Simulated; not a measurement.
# Si: a trial structure relaxed, part 2 of 4

The task: take a trial cell of Si to zero force and stress, then test the end with a random kick.

DFT PBE, scalar-relativistic, plane waves, PAW. Earlier steps stand in the parts before.

## 4. Relaxation on the finer mesh

The end of the coarse run is made exact in the group found at a tolerance of 0.06 Å and reduced to its primitive cell.

input.yaml

```yaml
crystal:
  lattice:
    - [3.3827580223, -8.9145799269, 0.0]
    - [3.3827580223, 8.9145799269, 0.0]
    - [0.0, 0.0, 2.6505010849]
  atoms:
    - { symbol: Si, position: [0.2412303713, 0.1064994602, 0.5] }
    - { symbol: Si, position: [0.7587696287, 0.8935005398, 0.5] }
    - { symbol: Si, position: [0.1064994602, 0.2412303713, 0.5] }
    - { symbol: Si, position: [0.8935005398, 0.7587696287, 0.5] }
    - { symbol: Si, position: [0.5144861866, 0.1363916414, 0.5] }
    - { symbol: Si, position: [0.4855138134, 0.8636083586, 0.5] }
    - { symbol: Si, position: [0.1363916414, 0.5144861866, 0.5] }
    - { symbol: Si, position: [0.8636083586, 0.4855138134, 0.5] }
basis:
  ecutwfc: 420
kpoints:
  mp_grid: { grid: [6, 6, 14] }
hamiltonian:
  xc: pbe
scf:
  occupations: { method: gaussian, width: 0.1 }
output:
  forces: true
  stress: true
  eigenvalues: true
  write_density: true
  write_potential: true
  elf: true
  volumetric_format: npy
relax:
  adjacent_minimum: "off"
  f_tol: 0.01
  max_steps: 80
  cell: { stress_tol: 0.05 }
```

Command:

```
$ dft run input.yaml --threads 1 --pin off --max-ram 2560MiB --backend cpu --events-out ev --progress --plain --runs-dir out
```

Standard output:

```text
Warning: RAYON_NUM_THREADS=1 ignored (pool sized by the plan → 1); use --threads N
Engine: dft, aarch64-unknown-linux-gnu
Pseudopotentials: kind: paw
Pseudopotential: Si, paw, valence charge 4, recommended cutoff 420 eV (normal), Si.paw
Functional definition: PBE
  parameter kappa = 0.804
  parameter beta = 0.06672455060314922
  exchange = pbe_x(kappa = kappa, mu = beta*pi^2/3)
  correlation = pbe_c(beta = beta)
Crystal: 8 atoms, lattice volume = 159.856 Å³
Basis set: ecut = 420 eV, 3135 PW (Γ), exchange–correlation on 128×128×36 points (8 copies of the dense FFT grid, shifted against one another)
Bands: 24, of which v1, the nominal top of the filled ones, is band 16 counted from 1 (15 counted from 0)
Symmetry: 8 space group operations
Space group: Cmmm (ITA 65), of the structure as read, at distance tolerance 5.4e-5 Å
k-points: 104 of 504
Non-local potential: Si, projectors of the file, l = 0: 2, l = 1: 2, l = 2: 2
PAW form: soft (Blöchl's): semilocal exchange-correlation on the pseudo side does not see the compensation charge
PAW one-centre angular grid: Si, 110 points (default); XC on 64 Gauss nodes
Initial density: superposition of atomic densities (neutral atoms: chi_scale 0, normalization atom), corrected by the library's trained network
Initial wavefunctions: pseudopotential atomic-orbital guess
Functional: x = pbe(κ = 0.804, μ = 0.2195149727645171), c = pbe(β = 0.06672455060314922)
SCF iter   1: F=—  HF=-5083.008834 eV  |F-HF|=—  |Δ(HF+E_count)|=         —  Δρ=4.00e-3  dr2=3.93e-2  ethr=1.77e-3  ⟨swp⟩=8.6  Hψ=15340  notcnv=0
preconditioner: auto → Kerker (q_TF=auto, 2.087 Å⁻¹)  [metal: Δε(μ)=0.003 eV  Ē_g=7.483 eV  σ=0.100 eV  W_gap=0.02  n_scr=22 (ndim 8)  ℏωp=16.6 eV  f_vac=0.002  D(μ)=2.89/eV (n_scr^D=12)]
SCF iter   2: F=—  HF=-5083.004179 eV  |F-HF|=—  |Δ(HF+E_count)|=   4.66e-3  Δρ=2.36e-3  dr2=1.29e-2  ethr=1.23e-4  ⟨swp⟩=1.1  Hψ=3396  notcnv=0
SCF iter   3: F=—  HF=-5083.002062 eV  |F-HF|=—  |Δ(HF+E_count)|=   2.12e-3  Δρ=2.71e-4  dr2=2.01e-4  ethr=4.03e-5  ⟨swp⟩=2.6  Hψ=3966  notcnv=0
SCF iter   4: F=—  HF=-5083.002151 eV  |F-HF|=—  |Δ(HF+E_count)|=   8.85e-5  Δρ=1.18e-4  dr2=7.22e-5  ethr=6.27e-7  ⟨swp⟩=2.4  Hψ=3690  notcnv=0
SCF iter   5: F=—  HF=-5083.002192 eV  |F-HF|=—  |Δ(HF+E_count)|=   4.15e-5  Δρ=3.94e-5  dr2=1.52e-5  ethr=2.26e-7  ⟨swp⟩=2.2  Hψ=3375  notcnv=0
SCF iter   6: F=—  HF=-5083.002199 eV  |F-HF|=—  |Δ(HF+E_count)|=   6.48e-6  Δρ=1.18e-5  dr2=8.44e-7  ethr=4.74e-8  ⟨swp⟩=2.1  Hψ=3544  notcnv=0
SCF iter   7: F=-5083.002199 eV  HF=-5083.002199 eV  |F-HF|=2.65e-8  |Δ(HF+E_count)|=   1.62e-7  Δρ=3.64e-6  dr2=3.65e-8  ethr=3.13e-10  ⟨swp⟩=14.9  Hψ=20919  notcnv=0
SCF 1 converged in 7 iterations: F = -5083.002199 eV  dr2 = 3.65e-8
relax step   1: F+E_penalty+E_count = -5083.00219887 eV  Δ(F+E_penalty+E_count) = +0.000e0 eV  max|allowed force component| = 1.616e-1 eV/Å  Δτ_max = 0.0000 Å  P = +0.280 GPa  Ω = 159.856 Å³  (7 SCF iters, dr2 threshold 1.00e-7 eV, accepted)
Crystal: 8 atoms, lattice volume = 159.382 Å³
Basis set: ecut = 420 eV, 3151 PW (Γ), exchange–correlation on 128×128×36 points (8 copies of the dense FFT grid, shifted against one another)
Initial density: handed on by an earlier stage of this run
Initial wavefunctions: those handed on with the density
iter 1 solved again at ethr=2.16e-5 eV; its pass at ethr=3.10e-3 eV (dr2=6.91e-3 eV) is discarded
SCF iter   1: F=—  HF=-5083.029599 eV  |F-HF|=—  |Δ(HF+E_count)|=         —  Δρ=1.56e-3  dr2=7.04e-3  ethr=2.16e-5  ⟨swp⟩=1.6  Hψ=15336  notcnv=0
preconditioner: auto → Kerker (q_TF=auto, 2.088 Å⁻¹)  [metal: Δε(μ)=0.016 eV  Ē_g=7.484 eV  σ=0.100 eV  W_gap=0.09  n_scr=22 (ndim 8)  ℏωp=16.6 eV  f_vac=0.004  D(μ)=2.91/eV (n_scr^D=12)]
SCF iter   2: F=—  HF=-5083.028262 eV  |F-HF|=—  |Δ(HF+E_count)|=   1.34e-3  Δρ=8.73e-4  dr2=2.04e-3  ethr=2.16e-5  ⟨swp⟩=1.0  Hψ=2496  notcnv=0
SCF iter   3: F=—  HF=-5083.027699 eV  |F-HF|=—  |Δ(HF+E_count)|=   5.63e-4  Δρ=6.45e-5  dr2=9.14e-6  ethr=6.39e-6  ⟨swp⟩=2.6  Hψ=4116  notcnv=0
SCF iter   4: F=—  HF=-5083.027668 eV  |F-HF|=—  |Δ(HF+E_count)|=   3.16e-5  Δρ=1.72e-5  dr2=9.65e-7  ethr=2.50e-9  ⟨swp⟩=13.5  Hψ=22765  notcnv=0
SCF iter   5: F=-5083.027668 eV  HF=-5083.027668 eV  |F-HF|=2.15e-10  |Δ(HF+E_count)|=   3.73e-8  Δρ=4.78e-6  dr2=1.34e-7  ethr=2.50e-9  ⟨swp⟩=9.3  Hψ=16074  notcnv=0
SCF 2 converged in 5 iterations: F = -5083.027668 eV  dr2 = 1.34e-7
relax step   2: F+E_penalty+E_count = -5083.02766756 eV  Δ(F+E_penalty+E_count) = -2.547e-2 eV  max|allowed force component| = 8.683e-2 eV/Å  Δτ_max = 0.0081 Å  P = +0.379 GPa  Ω = 159.382 Å³  energy of the carried Pulay correction = +5.794e-5 eV  (5 SCF iters, dr2 threshold 8.00e-7 eV, accepted)
Crystal: 8 atoms, lattice volume = 159.990 Å³
Basis set: ecut = 420 eV, 3173 PW (Γ), exchange–correlation on 128×128×36 points (8 copies of the dense FFT grid, shifted against one another)
iter 1 solved again at ethr=7.21e-6 eV; its pass at ethr=3.10e-3 eV (dr2=2.31e-3 eV) is discarded
SCF iter   1: F=—  HF=-5083.032253 eV  |F-HF|=—  |Δ(HF+E_count)|=         —  Δρ=9.41e-4  dr2=2.72e-3  ethr=7.21e-6  ⟨swp⟩=2.8  Hψ=14825  notcnv=0
preconditioner: auto → Kerker (q_TF=auto, 2.086 Å⁻¹)  [metal: Δε(μ)=0.010 eV  Ē_g=7.462 eV  σ=0.100 eV  W_gap=0.06  n_scr=22 (ndim 8)  ℏωp=16.6 eV  f_vac=0.004  D(μ)=2.85/eV (n_scr^D=12)]
SCF iter   2: F=—  HF=-5083.031736 eV  |F-HF|=—  |Δ(HF+E_count)|=   5.16e-4  Δρ=5.12e-4  dr2=7.72e-4  ethr=7.21e-6  ⟨swp⟩=1.0  Hψ=2496  notcnv=0
SCF iter   3: F=—  HF=-5083.031485 eV  |F-HF|=—  |Δ(HF+E_count)|=   2.52e-4  Δρ=5.44e-5  dr2=1.38e-5  ethr=2.41e-6  ⟨swp⟩=2.6  Hψ=3937  notcnv=0
SCF iter   4: F=—  HF=-5083.031486 eV  |F-HF|=—  |Δ(HF+E_count)|=   9.35e-7  Δρ=2.25e-5  dr2=3.83e-6  ethr=4.31e-8  ⟨swp⟩=2.1  Hψ=3901  notcnv=0
SCF iter   5: F=-5083.031487 eV  HF=-5083.031487 eV  |F-HF|=1.20e-7  |Δ(HF+E_count)|=   1.11e-6  Δρ=8.36e-6  dr2=4.59e-7  ethr=2.50e-9  ⟨swp⟩=9.5  Hψ=20191  notcnv=0
the search or the solves at the SCF's close seem to have found levels that the self-consistency loop had missed (the run counts 1). By its estimate they hold under 1e-12 electrons; where the run keeps them, the occupations were computed again with them
SCF 3 converged in 5 iterations: F = -5083.031487 eV  dr2 = 4.59e-7
relax step   3: F+E_penalty+E_count = -5083.03148678 eV  Δ(F+E_penalty+E_count) = -3.819e-3 eV  max|allowed force component| = 1.573e-2 eV/Å  Δτ_max = 0.0071 Å  P = -0.060 GPa  Ω = 159.990 Å³  energy of the carried Pulay correction = -1.625e-5 eV  (5 SCF iters, dr2 threshold 8.00e-7 eV, accepted)
[... 9 lines left out ...]
relax step   4: F+E_penalty+E_count = -5083.03173774 eV  Δ(F+E_penalty+E_count) = -2.510e-4 eV  max|allowed force component| = 6.506e-3 eV/Å  Δτ_max = 0.0021 Å  P = -0.010 GPa  Ω = 159.786 Å³  energy of the carried Pulay correction = +8.590e-6 eV  (4 SCF iters, dr2 threshold 2.51e-8 eV, accepted)
[... 10 lines left out ...]
relax step   5: F+E_penalty+E_count = -5083.03220304 eV  Δ(F+E_penalty+E_count) = -4.653e-4 eV  max|allowed force component| = 5.159e-3 eV/Å  Δτ_max = 0.0065 Å  P = +0.012 GPa  Ω = 159.346 Å³  energy of the carried Pulay correction = +6.231e-5 eV  (5 SCF iters, dr2 threshold 9.82e-9 eV, accepted)
[... 12 lines left out ...]
relax step   6: F+E_penalty+E_count = -5083.03053814 eV  Δ(F+E_penalty+E_count) = +1.665e-3 eV  max|allowed force component| = 5.083e-2 eV/Å  Δτ_max = 0.0097 Å  P = -0.397 GPa  Ω = 159.641 Å³  energy of the carried Pulay correction = +2.627e-5 eV  (7 SCF iters, dr2 threshold 7.14e-9 eV, rejected (line search))
[... 12 lines left out ...]
relax step   7: F+E_penalty+E_count = -5083.03235318 eV  Δ(F+E_penalty+E_count) = -1.501e-4 eV  max|allowed force component| = 9.666e-4 eV/Å  Δτ_max = 0.0042 Å  P = +0.004 GPa  Ω = 159.112 Å³  energy of the carried Pulay correction = +9.108e-5 eV  (8 SCF iters, accepted)
[... 12 lines left out ...]
relax step   8: F+E_penalty+E_count = -5083.03240230 eV  Δ(F+E_penalty+E_count) = -4.912e-5 eV  max|allowed force component| = 8.419e-4 eV/Å  Δτ_max = 0.0030 Å  P = -0.002 GPa  Ω = 158.937 Å³  energy of the carried Pulay correction = +1.125e-4 eV  (7 SCF iters, accepted)
Basis set: ecut = 420 eV, 3129 PW (Γ), exchange–correlation on 144×144×36 points (8 copies of the dense FFT grid, shifted against one another)
Initial wavefunctions: pseudopotential atomic-orbital guess (no wavefunctions were taken with the density)
iter 1 solved again at ethr=2.64e-7 eV; its pass at ethr=3.10e-3 eV (dr2=8.46e-5 eV) is discarded
SCF iter   1: F=—  HF=-5083.032374 eV  |F-HF|=—  |Δ(HF+E_count)|=         —  Δρ=1.22e-5  dr2=1.99e-8  ethr=2.64e-7  ⟨swp⟩=3.3  Hψ=22355  notcnv=0
eigensolver tolerance schedule: the retry pair's looser diagonalisation over-reported the residual by 4253.88 of it (diagonalisation noise at 0.57 of the residual, at the tolerance the schedule requests for it); recorded, not acted on — ethr = c·dr2/N_el stays at c = 1.0e-1
preconditioner: auto → Kerker (q_TF=auto, 2.089 Å⁻¹)  [metal: Δε(μ)=0.013 eV  Ē_g=7.470 eV  σ=0.100 eV  W_gap=0.07  n_scr=24 (ndim 8)  ℏωp=16.7 eV  f_vac=0.002  D(μ)=2.94/eV (n_scr^D=12)]
SCF iter   2: F=—  HF=-5083.032358 eV  |F-HF|=—  |Δ(HF+E_count)|=   1.61e-5  Δρ=6.39e-6  dr2=5.29e-9  ethr=6.21e-11  ⟨swp⟩=3.1  Hψ=5750  notcnv=0
SCF iter   3: F=—  HF=-5083.032358 eV  |F-HF|=—  |Δ(HF+E_count)|=   1.75e-7  Δρ=9.73e-7  dr2=1.57e-10  ethr=1.65e-11  ⟨swp⟩=2.0  Hψ=4178  notcnv=0
SCF iter   4: F=-5083.032358 eV  HF=-5083.032358 eV  |F-HF|=2.00e-11  |Δ(HF+E_count)|=   3.42e-9  Δρ=1.84e-7  dr2=2.68e-11  ethr=1.00e-12  ⟨swp⟩=9.3  Hψ=14233  notcnv=0
SCF 9 converged in 4 iterations: F = -5083.032358 eV  dr2 = 2.68e-11
relax step   9: F+E_penalty+E_count = -5083.03235782 eV  Δ(F+E_penalty+E_count) = +4.448e-5 eV  max|allowed force component| = 9.147e-4 eV/Å  Δτ_max = 0.0000 Å  P = -0.004 GPa  Ω = 158.937 Å³  stress off target by 8.33e-3 GPa  SCF on the basis re-selected at this cell (its energy is not comparable with the rows above)  (4 SCF iters)
basis re-selected at this cell: Δ(F+E_penalty+E_count) = +4.448e-5 eV, ΔP = -0.002 GPa vs the last step (what re-selecting the basis moved, of the pressure what is left beyond the Pulay correction that the steps carried, after the strain that the cell walked since its last selection, with what the two solves' SCF thresholds leave and, on support functions, any second-order correction that the steps lacked; it is no measure of the basis error at this ecutwfc). The dense FFT grid was sized anew with the basis: this SCF ran on 72×72×18 points, the steps before it on 64×64×18, so part of this shift can come from that change (see relax.cell in the input reference). This SCF's stress stands 8.33e-3 GPa from its target on what of the cell is left free (relax.cell.stress_tol is 5.00e-2 GPa) and its largest allowed force component is 9.15e-4 eV/Å (relax.f_tol is 1.00e-2 eV/Å): within both
SCF converged after 4 iterations
Free energy (F): -5083.032358 eV
Harris-Foulkes:  -5083.032358 eV  (|F-HF|=2.00e-11)
Internal energy: -5083.017675 eV  (E = F + TS)
E sigma→0 (E₀):  -5083.025016 eV
Entropy (-TS):   -0.014683 eV (-1.835 meV/atom)
Fermi energy:    6.317798 eV
--- Per-component energies (eV) ---
  E_band       = 42.325942
  E_kinetic    = 318.248060
  E_local      = -248.989774  (includes V_loc(G=0)·N_el)
  E_nonlocal   = 206.621054
  E_hartree    = 78.221032
  E_xc         = -440.632062
  E_vxc        = -372.595063  (∫ρ·V_xc dr)
  E_paw        = -4099.677292  (= ΣΔE_a)
  E_vpaw       = -17.400482  (= ΣTr[D̂ρ^β])
  E_aug_tail   = 0.000054  (compensation charges beyond the density's cutoff)
  E_ewald      = -896.808747
  E_smearing   = -0.014683  (= −TS)
  E_closure    = 0.000000  (closes the sum)
  Σ components = -5083.032358   (vs F -5083.032358, Δ=0.00e0)
--- Forces (eV/Å), atoms counted from 1 ---
  atom   1  Si     0.00013825    -0.00057104     0.00000000
  atom   2  Si    -0.00013825     0.00057104     0.00000000
  atom   3  Si     0.00013825     0.00057104     0.00000000
  atom   4  Si    -0.00013825    -0.00057104     0.00000000
  atom   5  Si    -0.00091471    -0.00000122     0.00000000
  atom   6  Si     0.00091471     0.00000122     0.00000000
  atom   7  Si    -0.00091471     0.00000122     0.00000000
  atom   8  Si     0.00091471    -0.00000122     0.00000000
  max |Σ_I F_I| component: 0.00e0 eV/Å
--- Stress (GPa, compression-positive) ---
       -0.003481       0.000000       0.000000
        0.000000      -0.000300       0.000000
        0.000000       0.000000      -0.008330
  P = ⅓ Tr σ = -0.0040 GPa (-0.040 kbar)
--- Band table (eV; the first three rows and the last of 104) ---
  k-point 0: bands = ["-6.0201", "-4.6484", "-4.4156", "-3.4212", "-3.1491", "-2.0599", "0.0210", "0.2209", "0.8479", "1.6889", "2.4011", "3.2748", "4.2364", "6.2729", "6.3817", "7.7110", "8.2913", "8.6052", "9.5072", "9.8771", "10.0549", "10.6863", "11.4596", "12.5956"]
  k-point 1: bands = ["-5.9153", "-4.5446", "-4.3113", "-3.3169", "-3.0445", "-1.9570", "0.1228", "0.3223", "0.9427", "1.7841", "2.4964", "3.3674", "4.3336", "6.3569", "6.4646", "7.7837", "8.3844", "8.6913", "9.5850", "9.8698", "10.1085", "10.7695", "10.9505", "11.7022"]
  k-point 2: bands = ["-5.6020", "-4.2344", "-3.9994", "-3.0049", "-2.7316", "-1.6495", "0.4266", "0.6251", "1.2248", "2.0673", "2.7795", "3.6422", "4.6216", "6.5998", "6.7036", "7.9387", "8.6592", "8.8759", "8.8932", "9.5369", "9.7386", "10.0944", "10.2690", "10.9366"]
  k-point 103: bands = ["-1.6111", "-1.4515", "0.5035", "0.7838", "0.7980", "0.8266", "1.4576", "2.0452", "2.3804", "2.4069", "3.0419", "3.3842", "3.8743", "4.0234", "4.0863", "4.6918", "5.6323", "5.8751", "6.7732", "7.1799", "8.5256", "8.8085", "9.2027", "9.6495"]
--- Relaxed structure (8 steps of the walk, 7 accepted, 1 SCFs on fresh bases) ---
  F+E_penalty+E_count = -5083.03235782 eV   max|allowed force component| = 9.147e-4 eV/Å   (the final SCF, on the basis selected at the relaxed cell)
  cell:  # Å, volume = 158.9372 Å³
    - [3.36070372861164, -9.042843782259778, 0.0]
    - [3.36070372861164, 9.042843782259778, 0.0]
    - [0.0, 0.0, 2.614930631980613]
  atoms:
    - { symbol: Si, position: [0.2450313131907867, 0.10985232706762672, 0.5] }
    - { symbol: Si, position: [0.7549686868092136, 0.8901476729323736, 0.5] }
    - { symbol: Si, position: [0.10985232706762672, 0.2450313131907867, 0.5] }
    - { symbol: Si, position: [0.8901476729323736, 0.7549686868092136, 0.5] }
    - { symbol: Si, position: [0.5137461735437804, 0.13546489472448006, 0.5] }
    - { symbol: Si, position: [0.48625382645621984, 0.86453510527552, 0.5] }
    - { symbol: Si, position: [0.13546489472448006, 0.5137461735437804, 0.5] }
    - { symbol: Si, position: [0.86453510527552, 0.48625382645621984, 0.5] }
```

Wall time 4.3 min (1 thread of Arm Neoverse V1, shared host); peak memory 0.62 GiB.

The steps of the relaxation:

| step | energy from step 1 (eV/cell) | largest force component (eV/Å) | pressure (GPa) | volume (Å³) |
| --- | --- | --- | --- | --- |
| 1 | 0.0000 | 0.1616 | 0.28 | 159.86 |
| 2 | -0.0255 | 0.0868 | 0.38 | 159.38 |
| 3 | -0.0293 | 0.0157 | -0.06 | 159.99 |
| 4 | -0.0295 | 0.0065 | -0.01 | 159.79 |
| 5 | -0.0300 | 0.0052 | 0.01 | 159.35 |
| 6 | -0.0283 | 0.0508 | -0.40 | 159.64 |
| 7 | -0.0302 | 0.0010 | 0.00 | 159.11 |
| 8 | -0.0302 | 0.0008 | 0.00 | 158.94 |
| 9 | -0.0302 | 0.0009 | 0.00 | 158.94 |

Step 1 is the start. Step 9 repeats the geometry before it on a plane-wave basis chosen anew for that cell, so its energy need not be comparable with the rows above. Step 6 was tried and not accepted.

Lengths and angles in the start's conventional setting:

|  | before | after | change |
| --- | --- | --- | --- |
| a (Å) | 6.766 | 6.721 | -0.7 % |
| b (Å) | 17.829 | 18.086 | +1.4 % |
| c (Å) | 2.651 | 2.615 | -1.3 % |
| volume (Å³/atom) | 19.98 | 19.87 | -0.6 % |
| shortest distance (Å) | 2.353 | 2.358 | +0.2 % |
| space group (0.01 Å) | Cmmm | Cmmm | same |

The run keeps the 8 symmetry operations of the start, so it could not have lowered the symmetry.

Axes a, b and c in the maps are those of this run's conventional cell (a, b, c = 6.721, 18.086, 2.615 Å).

Density in a lattice plane of the grid's cell (edges 6.72 and 18.09 Å, at 0.500 of the third edge), which holds Si.

Ten even steps from '0' (0.01 e/Å³) to '9' (0.51 e/Å³):
```
85510155
66920296
03965693
02549452
24942494
94520254
56930396
02966692
01558551
01673761
01558551
02966692
56930396
94520254
24942494
02549452
03965693
66920296
85510155
37610167
```
Columns run along the first of these edges and rows up along the second, over one cell in 8 and 20 even steps from the bottom left corner. Atoms in the plane (fractional): Si at (0.18, 0.93), Si at (0.68, 0.43), Si at (0.32, 0.57), Si at (0.82, 0.07), Si at (0.18, 0.07), Si at (0.68, 0.57), Si at (0.32, 0.43), Si at (0.82, 0.93), Si at (0.32, 0.81), Si at (0.82, 0.31), Si at (0.18, 0.69), Si at (0.68, 0.19), Si at (0.32, 0.19), Si at (0.82, 0.69), Si at (0.18, 0.31), Si at (0.68, 0.81).

ELF in the same plane.

Ten even steps from ' ' (0.01) to '@' (0.92):
```
@@--++**  **++--
@@++%%**  **%%++
..++@@**##**@@++
  ++++--@@--++++
==**@@**==**@@**
@@--++++  ++++--
##**@@++..++@@**
  **%%++@@++%%**
  **++--@@--++**
  ==@@##::##@@==
  **++--@@--++**
  **%%++@@++%%**
##**@@++..++@@**
@@--++++  ++++--
==**@@**==**@@**
  ++++--@@--++++
..++@@**##**@@++
@@++%%**  **%%++
@@--++**  **++--
::##@@==  ==@@##
```
Columns run along the first of these edges and rows up along the second, over one cell in 8 and 20 even steps from the bottom left corner. Atoms in the plane (fractional): Si at (0.18, 0.93), Si at (0.68, 0.43), Si at (0.32, 0.57), Si at (0.82, 0.07), Si at (0.18, 0.07), Si at (0.68, 0.57), Si at (0.32, 0.43), Si at (0.82, 0.93), Si at (0.32, 0.81), Si at (0.82, 0.31), Si at (0.18, 0.69), Si at (0.68, 0.19), Si at (0.32, 0.19), Si at (0.82, 0.69), Si at (0.18, 0.31), Si at (0.68, 0.81).

Both are smooth fields of the valence electrons: close to the nuclei they are not physical.

Outside the cores ELF peaks at 0.93 on the Si–Si line, 1.2 Å from Si.

## 5. Reference for the kick test

input.yaml

```yaml
crystal:
  lattice:
    - [0.0, 0.0, 2.614930632]
    - [-6.7214074572, 0.0, 0.0]
    - [3.3607037286, -9.0428437823, 0.0]
  atoms:
    - { symbol: Si, position: [0.5, 0.8901476729, 0.1351789861] }
    - { symbol: Si, position: [0.5, 0.1098523271, 0.8648210139] }
    - { symbol: Si, position: [0.5, 0.7549686868, 0.8648210139] }
    - { symbol: Si, position: [0.5, 0.2450313132, 0.1351789861] }
    - { symbol: Si, position: [0.5, 0.8645351053, 0.3782812788] }
    - { symbol: Si, position: [0.5, 0.1354648947, 0.6217187212] }
    - { symbol: Si, position: [0.5, 0.4862538265, 0.6217187212] }
    - { symbol: Si, position: [0.5, 0.5137461735, 0.3782812788] }
basis:
  ecutwfc: 420
kpoints:
  mp_grid: { grid: [8, 4, 4] }
hamiltonian:
  xc: pbe
scf:
  occupations: { method: gaussian, width: 0.2 }
  lower_state_search: "off"
output:
  forces: true
  stress: true
  eigenvalues: true
```

Command:

```
$ dft run input.yaml --threads 1 --pin off --max-ram 2560MiB --backend cpu --events-out ev --progress --plain --runs-dir out
```

Standard output, cut to the lines that bear on the results:

```text
Warning: RAYON_NUM_THREADS=1 ignored (pool sized by the plan → 1); use --threads N
[...]
[... 3 set-up lines as earlier in the session ...]
[...]
Crystal: 8 atoms, lattice volume = 158.937 Å³
Basis set: ecut = 420 eV, 3129 PW (Γ), exchange–correlation on 36×90×144 points (8 copies of the dense FFT grid, shifted against one another)
[...]
  atom   5  Si    -0.10978855    -0.00836267     0.00000000
  atom   6  Si     0.10978855     0.00836267     0.00000000
  atom   7  Si    -0.10978855     0.00836267     0.00000000
  atom   8  Si     0.10978855    -0.00836267     0.00000000
[...]
--- Stress (GPa, compression-positive) ---
       -0.250424       0.000000       0.000000
        0.000000      -0.963785       0.000000
        0.000000       0.000000       1.164020
  P = ⅓ Tr σ = -0.0167 GPa (-0.167 kbar)
--- Band table (eV; the first three rows and the last of 35) ---
[... band rows left out ...]
[...]
```

Wall time 9 s (1 thread of Arm Neoverse V1, shared host); peak memory 0.4 GiB.

The cell holds 8 atoms.

(Part 2 of 4 ends here.)
